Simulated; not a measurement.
# GeHCl3: one molecule under many settings

Aim: run GeHCl3 under a spread of inputs, and see what each costs and gives.

The runs use an electronic-structure code, Gaussian basis; the settings change from run to run.

### 1 The geometry

The geometry comes from an earlier relaxation with PBE0-D4/def2-SVP; it is a stationary point.

5 atoms, charge 0, spin multiplicity 1.

Atoms are counted from 1 here; the program's logs count them from 0.

Bond lengths: Ge1–H2 1.526 Å, Ge1–Cl3 2.137 Å, Ge1–Cl4 2.137 Å, Ge1–Cl5 2.137 Å. Angles: H2–Ge1–Cl3 110.5°, H2–Ge1–Cl4 110.7°, H2–Ge1–Cl5 110.5°, Cl3–Ge1–Cl4 108.4°, Cl3–Ge1–Cl5 108.3°, Cl4–Ge1–Cl5 108.4°.

Geometry (Å):

```xyz
5

Ge    0.0004   -0.0008    0.1453
H     0.0089   -0.0167    1.6714
Cl    1.9970    0.0098   -0.6150
Cl   -1.0075    1.7363   -0.5848
Cl   -0.9987   -1.7287   -0.6169
```

### 2 PBE/ANO-RCC-VTZP

Set apart from the defaults: charge +1, multiplicity 2, density fitting with cc-pVTZ-jkfit, finite nuclei, D4 dispersion.

File in.yaml:

```yaml
crystal:
  periodic: [false, false, false]
  atoms:
    - {symbol: Ge, position_ang: [0.000379, -0.000765, 0.145305]}
    - {symbol: H, position_ang: [0.008853, -0.016663, 1.671375]}
    - {symbol: Cl, position_ang: [1.997029, 0.009807, -0.615009]}
    - {symbol: Cl, position_ang: [-1.007530, 1.736263, -0.584773]}
    - {symbol: Cl, position_ang: [-0.998731, -1.728653, -0.616908]}
basis:
  gaussian: {orbitals: ANO-RCC-VTZP, fitting: {mean_field: cc-pVTZ-jkfit}, nuclear_model: gaussian}
total_charge: 1
magnetization: {spin_polarized: true, initial_magnetization: 1}
hamiltonian: {xc: {name: PBE}, dispersion: d4}
scf: {omitted_lower_state_checks: [starts]}
output: {forces: true}
```

Started as:

```console
$ dft run in.yaml --threads 4 --pin off --events-out ev --progress --plain --max-ram 3916MiB
```

Log:

```text
Functional definition: PBE
  name "PBE"
  cite "Perdew, Burke & Ernzerhof, Phys. Rev. Lett. 77, 3865 (1996) doi:10.1103/PhysRevLett.77.3865"
  parent pbe
  parameter kappa = 0.804
  parameter beta = 0.06672455060314922
  exchange = pbe_x(kappa = kappa, mu = beta*pi^2/3)
  correlation = pbe_c(beta = beta)
these checks for a lower state are left out or cut short: starts
600 factors; integrals over basis functions are off by at most 5.1e-1 eV
mean field evaluation 1: about -94781.5256 eV, gradient 2.1e1 eV
mean field evaluation 2: about -94781.5609 eV, gradient 2.5e1 eV
mean field evaluation 4: about -94783.1654 eV, gradient 4.4e0 eV
mean field evaluation 8: about -94783.2848 eV, gradient 1.2e0 eV
mean field evaluation 16: about -94783.2996 eV, gradient 1.2e-3 eV
mean field -94783.29955260 eV, -3483.2220121301 hartree, gradient 2.4e-6 eV, S^2 0.752117; 0 other end points of the search recorded, 0 dependent functions left out
the calculation of the forces begins
reference -94783.29961641 eV, -3483.2220144750 hartree; 42, 41 occupied and 117, 118 virtual orbitals, 600 factors
Total energy: -94783.46512583 eV, -3483.2280968339 hartree
Relativity: scalar
Atom 0 at     0.000379    -0.000765     0.145305 Å, force     0.003950    -0.007422     1.163475 eV/Å
Atom 1 at     0.008853    -0.016663     1.671375 Å, force    -0.002299     0.003545    -0.054707 eV/Å
Atom 2 at     1.997029     0.009807    -0.615009 Å, force     0.342067     0.004624    -0.373055 eV/Å
Atom 3 at    -1.007530     1.736263    -0.584773 Å, force    -0.170317     0.294023    -0.362561 eV/Å
Atom 4 at    -0.998731    -1.728653    -0.616908 Å, force    -0.173400    -0.294770    -0.373152 eV/Å
Dipole moment:     0.000828    -0.001665     0.168011 e Å
Checks for a lower state left out: starts
```

Wall time 15 s (4 threads of Intel Xeon at 2.50GHz, shared host).

Largest force 1.164 eV/Å, ⟨S²⟩ 0.752.

### 3 CAM-B3LYP/def2-SVP

This run has multiplicity 3, D4 dispersion, relativity set to none.

File in.yaml:

```yaml
crystal:
  periodic: [false, false, false]
  atoms:
    - {symbol: Ge, position_ang: [0.000379, -0.000765, 0.145305]}
    - {symbol: H, position_ang: [0.008853, -0.016663, 1.671375]}
    - {symbol: Cl, position_ang: [1.997029, 0.009807, -0.615009]}
    - {symbol: Cl, position_ang: [-1.007530, 1.736263, -0.584773]}
    - {symbol: Cl, position_ang: [-0.998731, -1.728653, -0.616908]}
basis:
  gaussian: {orbitals: def2-SVP}
magnetization: {spin_polarized: true, initial_magnetization: 2}
hamiltonian: {xc: {name: CAM-B3LYP}, dispersion: d4, pseudopotentials: {relativity: none}}
output: {forces: true}
```

Launched as before.

Log:

```text
Functional definition: CAM-B3LYP
  name "CAM-B3LYP"
  cite "Yanai, Tew & Handy, Chem. Phys. Lett. 393, 51 (2004) doi:10.1016/j.cplett.2004.06.011"
  cite "Iikura, Tsuneda, Yanai & Hirao, J. Chem. Phys. 115, 3540 (2001) doi:10.1063/1.1383587"
  cite "Becke, Phys. Rev. A 38, 3098 (1988) doi:10.1103/PhysRevA.38.3098"
  cite "Lee, Yang & Parr, Phys. Rev. B 37, 785 (1988) doi:10.1103/PhysRevB.37.785"
  cite "Vosko, Wilk & Nusair, Can. J. Phys. 58, 1200 (1980) doi:10.1139/p80-159"
  parameter alpha = 0.19
  parameter beta = 0.46
  parameter omega = 0.33/bohr
  parameter ac = 0.81
  # Exact exchange under (alpha + beta erf(omega r))/r, Becke's under what is left of 1/r.
  exchange = (1 - alpha - beta)*b88_x + beta*b88_x_sr(omega) + alpha*exact_x + beta*exact_x_lr(omega)
  correlation = (1 - ac)*vwn5_c + ac*lyp_c
838 factors; integrals over basis functions are off by at most 1.5e-3 eV
253 factors; integrals over basis functions are off by at most 6.2e-6 eV
mean field evaluation 1: about -94083.8630 eV, gradient 1.3e1 eV
mean field evaluation 2: about -94083.9113 eV, gradient 1.4e1 eV
mean field evaluation 4: about -94084.5707 eV, gradient 4.9e-1 eV
mean field evaluation 8: about -94084.6109 eV, gradient 6.8e-2 eV
mean field evaluation 16: about -94084.6114 eV, gradient 2.5e-3 eV
mean field evaluation 32: about -94084.6114 eV, gradient 9.1e-5 eV
mean field evaluation 64: about -94084.4552 eV, gradient 2.9e0 eV
mean field -94084.61137023 eV, -3457.5456950160 hartree, gradient 3.3e-8 eV, S^2 2.012810; 6 other end points of the search recorded, 0 dependent functions left out
the calculation of the forces begins
reference -94084.61148203 eV, -3457.5456991244 hartree; 43, 41 occupied and 48, 50 virtual orbitals, 838 factors
Total energy: -94084.77362751 eV, -3457.5516578610 hartree
Atom 0 at     0.000379    -0.000765     0.145305 Å, force    -0.000069    -0.001527    -1.910152 eV/Å
Atom 1 at     0.008853    -0.016663     1.671375 Å, force     0.023690    -0.044138     3.452027 eV/Å
Atom 2 at     1.997029     0.009807    -0.615009 Å, force     3.384696     0.003814    -0.523744 eV/Å
Atom 3 at    -1.007530     1.736263    -0.584773 Å, force    -1.727418     2.976294    -0.492166 eV/Å
Atom 4 at    -0.998731    -1.728653    -0.616908 Å, force    -1.680900    -2.934443    -0.525965 eV/Å
Dipole moment:    -0.000570     0.001308     0.252288 e Å
```

It took 44 s on 4 threads of Intel Xeon at 2.50GHz, shared host.

Largest force 3.476 eV/Å, dipole 1.21 D, ⟨S²⟩ 2.013.

### 4 r2SCAN0/STO-3G

This run has charge +1, multiplicity 2, coordinates scaled by 1.12, D3(BJ) with three-body dispersion, relativity set to none.

File in.yaml:

```yaml
crystal:
  periodic: [false, false, false]
  atoms:
    - {symbol: Ge, position_ang: [0.000424, -0.000856, 0.162741]}
    - {symbol: H, position_ang: [0.009916, -0.018663, 1.871940]}
    - {symbol: Cl, position_ang: [2.236673, 0.010984, -0.688810]}
    - {symbol: Cl, position_ang: [-1.128434, 1.944615, -0.654946]}
    - {symbol: Cl, position_ang: [-1.118579, -1.936091, -0.690937]}
basis:
  gaussian: {orbitals: STO-3G}
total_charge: 1
magnetization: {spin_polarized: true, initial_magnetization: 1}
hamiltonian: {xc: {name: r2SCAN0}, dispersion: d3bjatm, pseudopotentials: {relativity: none}}
scf: {omitted_lower_state_checks: [starts]}
output: {forces: true}
```

Same command.

Log:

```text
Functional definition: r2SCAN0
  name "r2SCAN0"
  cite "Bursch, Neugebauer, Ehlert & Grimme, J. Chem. Phys. 156, 134105 (2022) doi:10.1063/5.0086040"
  cite "Furness, Kaplan, Ning, Perdew & Sun, J. Phys. Chem. Lett. 11, 8208 (2020) doi:10.1021/acs.jpclett.0c02405"
  cite "Furness, Kaplan, Ning, Perdew & Sun, J. Phys. Chem. Lett. 11, 9248 (2020) doi:10.1021/acs.jpclett.0c03077"
  parent r2scan
  parameter a = 0.25
  parameter k0 = 0.174
  parameter k1 = 0.065
  parameter a1 = 4.9479
  exchange = (1 - a)*r2scan_x(k0 = k0, k1 = k1, a1 = a1) + a*exact_x
  correlation = r2scan_c
these checks for a lower state are left out or cut short: starts
471 factors; integrals over basis functions are off by at most 2.0e-5 eV
mean field evaluation 1: about -93009.5258 eV, gradient 4.7e1 eV
mean field evaluation 2: about -92976.0294 eV, gradient 7.2e1 eV
mean field evaluation 4: about -93036.0830 eV, gradient 1.0e1 eV
mean field evaluation 8: about -93037.2659 eV, gradient 1.4e0 eV
mean field evaluation 16: about -93037.2918 eV, gradient 7.8e-4 eV
mean field evaluation 32: about -93037.3885 eV, gradient 1.5e-2 eV
mean field -93037.38855756 eV, -3419.0609664832 hartree, gradient 3.3e-7 eV, S^2 0.756890; 1 other end points of the search recorded, 0 dependent functions left out
the calculation of the forces begins
reference -93037.38856141 eV, -3419.0609666248 hartree; 42, 41 occupied and 4, 5 virtual orbitals, 471 factors
Total energy: -93037.44320833 eV, -3419.0629748621 hartree
Atom 0 at     0.000424    -0.000856     0.162741 Å, force     0.001920    -0.004414     0.082880 eV/Å
Atom 1 at     0.009916    -0.018663     1.871940 Å, force    -0.018895     0.035047    -3.239088 eV/Å
Atom 2 at     2.236673     0.010984    -0.688810 Å, force    -2.895261    -0.013967     1.064717 eV/Å
Atom 3 at    -1.128434     1.944615    -0.654946 Å, force     1.464274    -2.523172     1.023642 eV/Å
Atom 4 at    -1.118579    -1.936091    -0.690937 Å, force     1.447962     2.506505     1.067848 eV/Å
Dipole moment:     0.002965    -0.005528     0.582125 e Å
Checks for a lower state left out: starts
```

It took 27 s on 4 threads of Intel Xeon at 2.50GHz, shared host.

Largest force 3.239 eV/Å, ⟨S²⟩ 0.757.

### 5 rPW86-PBE/def2-TZVP

Options: atoms shaken by 0.03 Å, rVV10 dispersion, the search for lower states set to off.

File in.yaml:

```yaml
crystal:
  periodic: [false, false, false]
  atoms:
    - {symbol: Ge, position_ang: [0.020408, 0.032158, 0.161801]}
    - {symbol: H, position_ang: [-0.004662, -0.037475, 1.673090]}
    - {symbol: Cl, position_ang: [1.991126, -0.039054, -0.607785]}
    - {symbol: Cl, position_ang: [-1.030357, 1.781800, -0.582781]}
    - {symbol: Cl, position_ang: [-1.011214, -1.727979, -0.580863]}
basis:
  gaussian: {orbitals: def2-TZVP}
hamiltonian: {xc: {name: rPW86-PBE}, dispersion: rvv10}
scf: {lower_state_search: off}
output: {forces: true}
```

The command is unchanged.

Log:

```text
Functional definition: rPW86-PBE+rVV10
  name "rPW86-PBE+rVV10"
  cite "Murray, Lee & Langreth, J. Chem. Theory Comput. 5, 2754 (2009) doi:10.1021/ct900365q"
  cite "Perdew, Burke & Ernzerhof, Phys. Rev. Lett. 77, 3865 (1996) doi:10.1103/PhysRevLett.77.3865"
  cite "Vydrov & Van Voorhis, J. Chem. Phys. 133, 244103 (2010) doi:10.1063/1.3521275"
  cite "Sabatini, Gorni & de Gironcoli, Phys. Rev. B 87, 041108(R) (2013) doi:10.1103/PhysRevB.87.041108"
  parent "pbe"
  exchange = rpw86_x
  correlation = pbe_c + rvv10(6.3, 0.0093)
these checks for a lower state are left out or cut short: stability, starts, cluster_reference, orbital_swaps, neighbouring_geometries, increment
1170 factors; their error is unknown
mean field evaluation 1: about -94149.5962 eV, gradient 3.5e1 eV
mean field evaluation 2: about -94147.6490 eV, gradient 5.5e1 eV
mean field evaluation 4: about -94151.2188 eV, gradient 2.0e0 eV
mean field evaluation 8: about -94151.2176 eV, gradient 4.8e-2 eV
mean field evaluation 16: about -94151.2176 eV, gradient 7.1e-6 eV
mean field -94151.21757357 eV, -3459.9934278413 hartree, gradient 2.8e-6 eV, S^2 0.000000; 0 other end points of the search recorded, 0 dependent functions left out
the calculation of the forces begins
reference -94151.21766983 eV, -3459.9934313787 hartree; 42, 42 occupied and 123, 123 virtual orbitals, 1170 factors
Total energy: -94151.21766983 eV, -3459.9934313787 hartree
Atom 0 at     0.020408     0.032158     0.161801 Å, force    -0.823206    -0.157525    -0.313663 eV/Å
Atom 1 at    -0.004662    -0.037475     1.673090 Å, force     0.043087     0.120347     0.454546 eV/Å
Atom 2 at     1.991126    -0.039054    -0.607785 Å, force     0.634284     0.093163    -0.221121 eV/Å
Atom 3 at    -1.030357     1.781800    -0.582781 Å, force     0.155427    -0.121073     0.088076 eV/Å
Atom 4 at    -1.011214    -1.727979    -0.580863 Å, force    -0.009592     0.065088    -0.007838 eV/Å
Dipole moment:     0.074102     0.035854     0.299540 e Å
Checks for a lower state left out: stability, starts, cluster_reference, orbital_swaps, neighbouring_geometries, increment
```

Wall time 6.5 s (4 threads of Intel Xeon at 2.50GHz, shared host).

Largest force 0.895 eV/Å, dipole 1.49 D.

### 6 All runs side by side

```csv
level,charge,multiplicity,geometry,functions,energy (eV),time
PBE/ANO-RCC-VTZP,1,2,relaxed,159,-94783.465,15 s
CAM-B3LYP/def2-SVP,0,3,relaxed,91,-94084.774,44 s
r2SCAN0/STO-3G,1,2,scaled,46,-93037.443,27 s
rPW86-PBE/def2-TZVP,0,1,shaken,165,-94151.218,6.5 s
```

### 7 What came out

| quantity | value |
| --- | --- |
| runs | 4 |
| quickest | rPW86-PBE/def2-TZVP, 6.5 s |
| slowest | CAM-B3LYP/def2-SVP, 44 s |

What this shows: The runs differ in state or geometry as well as level, so their energies can't be set against each other. Run time spans a factor of 7, from rPW86-PBE/def2-TZVP to CAM-B3LYP/def2-SVP. The jobs differ in tasks and options as well as level.
